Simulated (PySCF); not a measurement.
# SnH₄: a look at the electrons, part 4 of 4

For SnH₄, the scripts below localise its valence orbitals, analyse its density (charges, bond critical points, surface potential), compute its lowest excited states, measure its response to a uniform field and see where an electron leaves and enters.

PySCF 2.14.0; Gaussian basis, gas phase.

## (9) Removing and adding an electron (wB97X/def2-tzvp)

input.py

```python
import numpy as np
from pyscf import gto, scf, dft
from pyscf.scf import atom_ks, atom_hf
from scipy.linalg import block_diag

def solve(mol, dm0=None, hcore=None):
    mf = (dft.UKS if mol.spin else dft.RKS)(mol, xc='wb97x')
    mf.grids.level = 3
    mf = mf.density_fit(auxbasis='def2-universal-jkfit')
    mf.conv_tol, mf.max_cycle = 1e-8, 80
    if hcore is not None:
        mf.get_hcore = lambda *args: hcore
    mf.kernel(dm0)
    if not mf.converged:
        mf = mf.newton().run(mf.mo_coeff, mf.mo_occ, max_cycle=30)
    assert mf.converged, 'SCF not converged'
    return mf

mol = gto.M(atom='''
Sn    -0.00001     0.00000     0.00000
H     -0.94602    -1.24362    -0.49295
H     -0.94602     1.24363     0.49295
H      0.94620    -0.49301     1.24346
H      0.94620     0.49302    -1.24346
''', basis='def2-tzvp', ecp={'Sn': 'def2-tzvp'}, charge=0, spin=0, verbose=4)
mf = solve(mol)
out = dict(e0=mf.e_tot, dm0=mf.make_rdm1(), c=mf.mo_coeff, occ=mf.mo_occ, eps=mf.mo_energy)
for name, dq, spin in [('cation', 1, 1), ('anion', -1, 1)]:
    ion = mol.copy().set(charge=mol.charge + dq, spin=spin).build()
    mi = solve(ion)
    if spin and dq > 0 and mol.nao < 130:
        c, _, stable, _ = mi.stability(return_status=True)
        if not stable:
            mi = solve(ion, mi.make_rdm1(c, mi.mo_occ))
    print(name, 'vertical energy change / eV', (mi.e_tot - mf.e_tot) * 27.211386)
    out.update({'e_' + name: mi.e_tot, 'dm_' + name: mi.make_rdm1(), 's2_' + name: mi.spin_square()[0], 'eps_' + name: mi.mo_energy, 'occ_' + name: mi.mo_occ})
# spherically averaged free atoms, for the promolecule
atom_ks.AtomSphAverageRKS.init_guess_by_vsap = lambda self, mol=None: self.init_guess_by_minao(mol)  # core potentials
atm = atom_ks.get_atm_nrks(mol, xc='wb97x')
pro = block_diag(*[(atm[a[0]][2] * atm[a[0]][3]) @ atm[a[0]][2].T for a in mol._atom])
np.savez('result.npz', pro=pro, **out)
```

Launch:

```bash
> OMP_NUM_THREADS=1 python input.py
```

What it wrote:

```text
[ENV] PYSCF_TMPDIR <dir>
[ENV] PYSCF_MAX_MEMORY 1650
[INPUT] verbose = 4
[INPUT] num. atoms = 5
[INPUT] num. electrons = 26
[INPUT] charge = 0
[INPUT] spin (= nelec alpha-beta = 2S) = 0
[INPUT] symmetry False subgroup None
[INPUT] Mole.unit = angstrom
[INPUT] Symbol           X                Y                Z      unit          X                Y                Z       unit  Magmom
[INPUT]  1 Sn    -0.000010000000   0.000000000000   0.000000000000 AA   -0.000018897261   0.000000000000   0.000000000000 Bohr   0.0
[INPUT]  2 H     -0.946020000000  -1.243620000000  -0.492950000000 AA   -1.787718708361  -2.350101203032  -0.931540493104 Bohr   0.0
[INPUT]  3 H     -0.946020000000   1.243630000000   0.492950000000 AA   -1.787718708361   2.350120100293   0.931540493104 Bohr   0.0
[INPUT]  4 H      0.946200000000  -0.493010000000   1.243460000000 AA    1.788058859063  -0.931653876672   2.349798846852 Bohr   0.0
[INPUT]  5 H      0.946200000000   0.493020000000  -1.243460000000 AA    1.788058859063   0.931672773933  -2.349798846852 Bohr   0.0

nuclear repulsion = 29.6082245834535
number of shells = 32
number of NR pGTOs = 123
number of NR cGTOs = 74
basis = def2-tzvp
ecp = {'Sn': 'def2-tzvp'}

******** <class 'pyscf.df.df_jk.DFRKS'> ********
method = DFRKS
initial guess = minao
damping factor = 0
level_shift factor = 0
DIIS = <class 'pyscf.scf.diis.CDIIS'>
diis_start_cycle = 1
diis_space = 8
diis_damp = 0
SCF conv_tol = 1e-08
SCF conv_tol_grad = None
SCF max_cycles = 80
direct_scf = False
XC library pyscf.dft.libxc version 7.0.0
    S. Lehtola, C. Steigemann, M. J.T. Oliveira, and M. A.L. Marques.,  SoftwareX 7, 1–5 (2018)
XC functionals = wb97x
    J.-D. Chai and M. Head-Gordon.,  J. Chem. Phys. 128, 084106 (2008)
radial grids:
    Treutler-Ahlrichs [JCP 102, 346 (1995); DOI:10.1063/1.469408] (M4) radial grids

becke partition: Becke, JCP 88, 2547 (1988); DOI:10.1063/1.454033
pruning grids: <function nwchem_prune at 0x7d04a458b600>
grids dens level: 3
symmetrized grids: False
atomic radii adjust function: <function treutler_atomic_radii_adjust at 0x7d04a458bba0>
small_rho_cutoff = 0
Set gradient conv threshold to 0.0001
Initial guess from minao.
tot grids = 61192
******** <class 'pyscf.df.df.DF'> ********
auxbasis = def2-universal-jkfit
******** <class 'pyscf.df.df.DF'> ********
auxbasis = auxmol.basis = def2-universal-jkfit
init E= -179.47394586112
[... the frontier-level lines of each cycle are left out ...]
cycle= 1 E= -215.877574261399  delta_E= -36.4  |g|= 2.21  |ddm|= 31.5
cycle= 2 E= -216.168466843772  delta_E= -0.291  |g|= 2.12  |ddm|= 5.17
cycle= 3 E= -216.705487976016  delta_E= -0.537  |g|= 0.063  |ddm|= 1.63
cycle= 4 E= -216.706534501769  delta_E= -0.00105  |g|= 0.00936  |ddm|= 0.0706
cycle= 5 E= -216.706569573471  delta_E= -3.51e-05  |g|= 0.0012  |ddm|= 0.0173
cycle= 6 E= -216.706570860958  delta_E= -1.29e-06  |g|= 0.000196  |ddm|= 0.00423
cycle= 7 E= -216.70657089775  delta_E= -3.68e-08  |g|= 2.16e-05  |ddm|= 0.00101
cycle= 8 E= -216.706570898111  delta_E= -3.61e-10  |g|= 2.47e-06  |ddm|= 0.000114
Extra cycle  E= -216.706570898114  delta_E= -2.96e-12  |g|= 8.34e-07  |ddm|= 9.78e-06
converged SCF energy = -216.706570898114

******** <class 'pyscf.df.df_jk.DFUKS'> ********
method = DFUKS
initial guess = minao
damping factor = 0
level_shift factor = 0
DIIS = <class 'pyscf.scf.diis.CDIIS'>
diis_start_cycle = 1
diis_space = 8
diis_damp = 0
SCF conv_tol = 1e-08
SCF conv_tol_grad = None
SCF max_cycles = 80
direct_scf = False
number electrons alpha = 13  beta = 12
XC library pyscf.dft.libxc version 7.0.0
    S. Lehtola, C. Steigemann, M. J.T. Oliveira, and M. A.L. Marques.,  SoftwareX 7, 1–5 (2018)
XC functionals = wb97x
    J.-D. Chai and M. Head-Gordon.,  J. Chem. Phys. 128, 084106 (2008)
radial grids:
    Treutler-Ahlrichs [JCP 102, 346 (1995); DOI:10.1063/1.469408] (M4) radial grids

becke partition: Becke, JCP 88, 2547 (1988); DOI:10.1063/1.454033
pruning grids: <function nwchem_prune at 0x7d04a458b600>
grids dens level: 3
symmetrized grids: False
atomic radii adjust function: <function treutler_atomic_radii_adjust at 0x7d04a458bba0>
small_rho_cutoff = 0
Set gradient conv threshold to 0.0001
tot grids = 61192
******** <class 'pyscf.df.df.DF'> ********
auxbasis = def2-universal-jkfit
******** <class 'pyscf.df.df.DF'> ********
auxbasis = auxmol.basis = def2-universal-jkfit
init E= -179.47394586112



cycle= 1 E= -215.589340749812  delta_E= -36.1  |g|= 1.47  |ddm|= 22.3
cycle= 2 E= -215.864260662119  delta_E= -0.275  |g|= 1.32  |ddm|= 3.42
cycle= 3 E= -216.266091792054  delta_E= -0.402  |g|= 0.0338  |ddm|= 1.08
cycle= 4 E= -216.26716392977  delta_E= -0.00107  |g|= 0.00946  |ddm|= 0.0472
cycle= 5 E= -216.267343628916  delta_E= -0.00018  |g|= 0.00263  |ddm|= 0.0255
cycle= 6 E= -216.267368847591  delta_E= -2.52e-05  |g|= 0.00172  |ddm|= 0.00866
cycle= 7 E= -216.267378699822  delta_E= -9.85e-06  |g|= 0.00126  |ddm|= 0.00341
cycle= 8 E= -216.267392098132  delta_E= -1.34e-05  |g|= 0.00127  |ddm|= 0.00436
cycle= 9 E= -216.267413839417  delta_E= -2.17e-05  |g|= 0.00127  |ddm|= 0.00711
...
number electrons alpha = 14  beta = 13
XC library pyscf.dft.libxc version 7.0.0
    S. Lehtola, C. Steigemann, M. J.T. Oliveira, and M. A.L. Marques.,  SoftwareX 7, 1–5 (2018)
XC functionals = wb97x
    J.-D. Chai and M. Head-Gordon.,  J. Chem. Phys. 128, 084106 (2008)
radial grids:
    Treutler-Ahlrichs [JCP 102, 346 (1995); DOI:10.1063/1.469408] (M4) radial grids

becke partition: Becke, JCP 88, 2547 (1988); DOI:10.1063/1.454033
pruning grids: <function nwchem_prune at 0x7d04a458b600>
grids dens level: 3
symmetrized grids: False
atomic radii adjust function: <function treutler_atomic_radii_adjust at 0x7d04a458bba0>
small_rho_cutoff = 0
Set gradient conv threshold to 0.0001
tot grids = 61192
******** <class 'pyscf.df.df.DF'> ********
auxbasis = def2-universal-jkfit
******** <class 'pyscf.df.df.DF'> ********
auxbasis = auxmol.basis = def2-universal-jkfit
init E= -179.47394586112


cycle= 1 E= -215.542910563264  delta_E= -36.1  |g|= 1.67  |ddm|= 22.1
cycle= 2 E= -215.700504291054  delta_E= -0.158  |g|= 1.85  |ddm|= 9.42
cycle= 3 E= -216.599151375976  delta_E= -0.899  |g|= 0.104  |ddm|= 2.22
cycle= 4 E= -216.609475254333  delta_E= -0.0103  |g|= 0.0225  |ddm|= 1.01
cycle= 5 E= -216.610776034402  delta_E= -0.0013  |g|= 0.0101  |ddm|= 0.32
cycle= 6 E= -216.611546900066  delta_E= -0.000771  |g|= 0.00473  |ddm|= 0.364
cycle= 7 E= -216.611781310735  delta_E= -0.000234  |g|= 0.00239  |ddm|= 0.256
cycle= 8 E= -216.611829957044  delta_E= -4.86e-05  |g|= 0.00117  |ddm|= 0.129
cycle= 9 E= -216.611846482521  delta_E= -1.65e-05  |g|= 0.000775  |ddm|= 0.0882
cycle= 10 E= -216.611857346254  delta_E= -1.09e-05  |g|= 0.000455  |ddm|= 0.0933
cycle= 11 E= -216.611861744115  delta_E= -4.4e-06  |g|= 0.000278  |ddm|= 0.0664
cycle= 12 E= -216.611863174142  delta_E= -1.43e-06  |g|= 9.53e-05  |ddm|= 0.0489
cycle= 13 E= -216.611863309071  delta_E= -1.35e-07  |g|= 3.35e-05  |ddm|= 0.0165
cycle= 14 E= -216.61186331482  delta_E= -5.75e-09  |g|= 1.07e-05  |ddm|= 0.00288
Extra cycle  E= -216.611863314965  delta_E= -1.45e-10  |g|= 6.5e-06  |ddm|= 9.45e-05
converged SCF energy = -216.611863314965  <S^2> = 0.7506601  2S+1 = 2.00066
anion vertical energy change / eV 2.577124602181842
Spherically averaged atomic KS for {'H', 'Sn'}

******** <class 'pyscf.scf.atom_ks.AtomSphAverageRKS'> ********
method = AtomSphAverageRKS
initial guess = vsap
damping factor = 0
level_shift factor = 0
diis_start_cycle = 1
diis_space = 12
SCF conv_tol = 1e-09
SCF conv_tol_grad = None
SCF max_cycles = 50
direct_scf = True
direct_scf_tol = 1e-13
XC library pyscf.dft.libxc version 7.0.0
    S. Lehtola, C. Steigemann, M. J.T. Oliveira, and M. A.L. Marques.,  SoftwareX 7, 1–5 (2018)
XC functionals = wb97x
    J.-D. Chai and M. Head-Gordon.,  J. Chem. Phys. 128, 084106 (2008)
radial grids:
    Treutler-Ahlrichs [JCP 102, 346 (1995); DOI:10.1063/1.469408] (M4) radial grids

becke partition: Becke, JCP 88, 2547 (1988); DOI:10.1063/1.454033
pruning grids: <function nwchem_prune at 0x7d04a458b600>
grids dens level: 3
symmetrized grids: False
atomic radii adjust function: <function treutler_atomic_radii_adjust at 0x7d04a458bba0>
User specified grid scheme (100, 434)
small_rho_cutoff = 0
Set gradient conv threshold to 3.16228e-05
tot grids = 22968
init E= -147.701010258027
cycle= 1 E= -183.866980715356  delta_E= -36.2  |g|=    0  |ddm|= 29.8
cycle= 2 E= -184.176793481322  delta_E= -0.31  |g|=    0  |ddm|=  5.4
cycle= 3 E= -184.510688912279  delta_E= -0.334  |g|=    0  |ddm|= 2.18
cycle= 4 E= -184.520463736715  delta_E= -0.00977  |g|=    0  |ddm|= 0.836
cycle= 5 E= -184.528466012214  delta_E= -0.008  |g|=    0  |ddm|= 0.381
cycle= 6 E= -184.528734709629  delta_E= -0.000269  |g|=    0  |ddm|= 0.133
cycle= 7 E= -184.528948970045  delta_E= -0.000214  |g|=    0  |ddm|= 0.0637
cycle= 8 E= -184.528956091722  delta_E= -7.12e-06  |g|=    0  |ddm|= 0.0214
cycle= 9 E= -184.528961748452  delta_E= -5.66e-06  |g|=    0  |ddm|= 0.0104
cycle= 10 E= -184.528961935749  delta_E= -1.87e-07  |g|=    0  |ddm|= 0.00345
cycle= 11 E= -184.528962084464  delta_E= -1.49e-07  |g|=    0  |ddm|= 0.00169
cycle= 12 E= -184.52896208938  delta_E= -4.92e-09  |g|=    0  |ddm|= 0.000556
cycle= 13 E= -184.528962093433  delta_E= -4.05e-09  |g|=    0  |ddm|= 0.000189
cycle= 14 E= -184.528962093361  delta_E= 7.24e-11  |g|=    0  |ddm|= 7.52e-05
Extra cycle  E= -184.528962093448  delta_E= -8.67e-11  |g|=    0  |ddm|= 7.35e-05
Atomic HF for atom  Sn  converged. SCF energy = -184.528962093448

******** <class 'pyscf.scf.atom_ks.AtomSphAverageRKS'> ********
method = AtomSphAverageRKS
initial guess = vsap
damping factor = 0
level_shift factor = 0
diis_start_cycle = 1
diis_space = 12
SCF conv_tol = 1e-09
SCF conv_tol_grad = None
SCF max_cycles = 50
direct_scf = True
direct_scf_tol = 1e-13
XC library pyscf.dft.libxc version 7.0.0
    S. Lehtola, C. Steigemann, M. J.T. Oliveira, and M. A.L. Marques.,  SoftwareX 7, 1–5 (2018)
XC functionals = wb97x
    J.-D. Chai and M. Head-Gordon.,  J. Chem. Phys. 128, 084106 (2008)
radial grids:
    Treutler-Ahlrichs [JCP 102, 346 (1995); DOI:10.1063/1.469408] (M4) radial grids

becke partition: Becke, JCP 88, 2547 (1988); DOI:10.1063/1.454033
pruning grids: <function nwchem_prune at 0x7d04a458b600>
grids dens level: 3
symmetrized grids: False
atomic radii adjust function: <function treutler_atomic_radii_adjust at 0x7d04a458bba0>
User specified grid scheme (100, 434)
small_rho_cutoff = 0
Set gradient conv threshold to 3.16228e-05
tot grids = 26240
init E= 29.2357586788031
cycle= 1 E= 29.216497960583  delta_E= -0.0193  |g|=    0  |ddm|= 0.222
cycle= 2 E= 29.2163542937473  delta_E= -0.000144  |g|=    0  |ddm|= 0.0314
cycle= 3 E= 29.2163506984287  delta_E= -3.6e-06  |g|=    0  |ddm|= 0.00502
cycle= 4 E= 29.2163506068823  delta_E= -9.15e-08  |g|=    0  |ddm|= 0.000799
cycle= 5 E= 29.216350604567  delta_E= -2.32e-09  |g|=    0  |ddm|= 0.000127
cycle= 6 E= 29.216350604527  delta_E= -4.01e-11  |g|=    0  |ddm|= 1.02e-05
Extra cycle  E= 29.2163506045075  delta_E= -1.94e-11  |g|=    0  |ddm|= 1.16e-05
Atomic HF for atom  H  converged. SCF energy = 29.2163506045075
```

Wall time 26 s (1 thread of Intel Xeon 6975P-C (Granite Rapids), shared host); peak memory 0.39 GiB.

## (10) Summary of results

What follows sums up all 4 parts.

| quantity | value |
| --- | --- |
| localised occupied orbitals above −45 eV (PBE/def2-tzvp) | 9 |
| dipole moment (HF/def2-svpd) | 0.00 D |
| HOMO, LUMO (HF/def2-svpd) | -12.31, 1.72 eV |
| lowest singlet excitation (wB97X/def2-tzvp) | 8.99 eV |
| polarisability along the field (PBE/def2-svpd) | 43.3 bohr³ |

**Reading.** At HF/def2-svpd: The highest Hirshfeld charge is on Sn1 (+0.41 e), the lowest on H2, H3, H4 and H5 (−0.10 e). All values hold at the given geometry, in the gas phase.
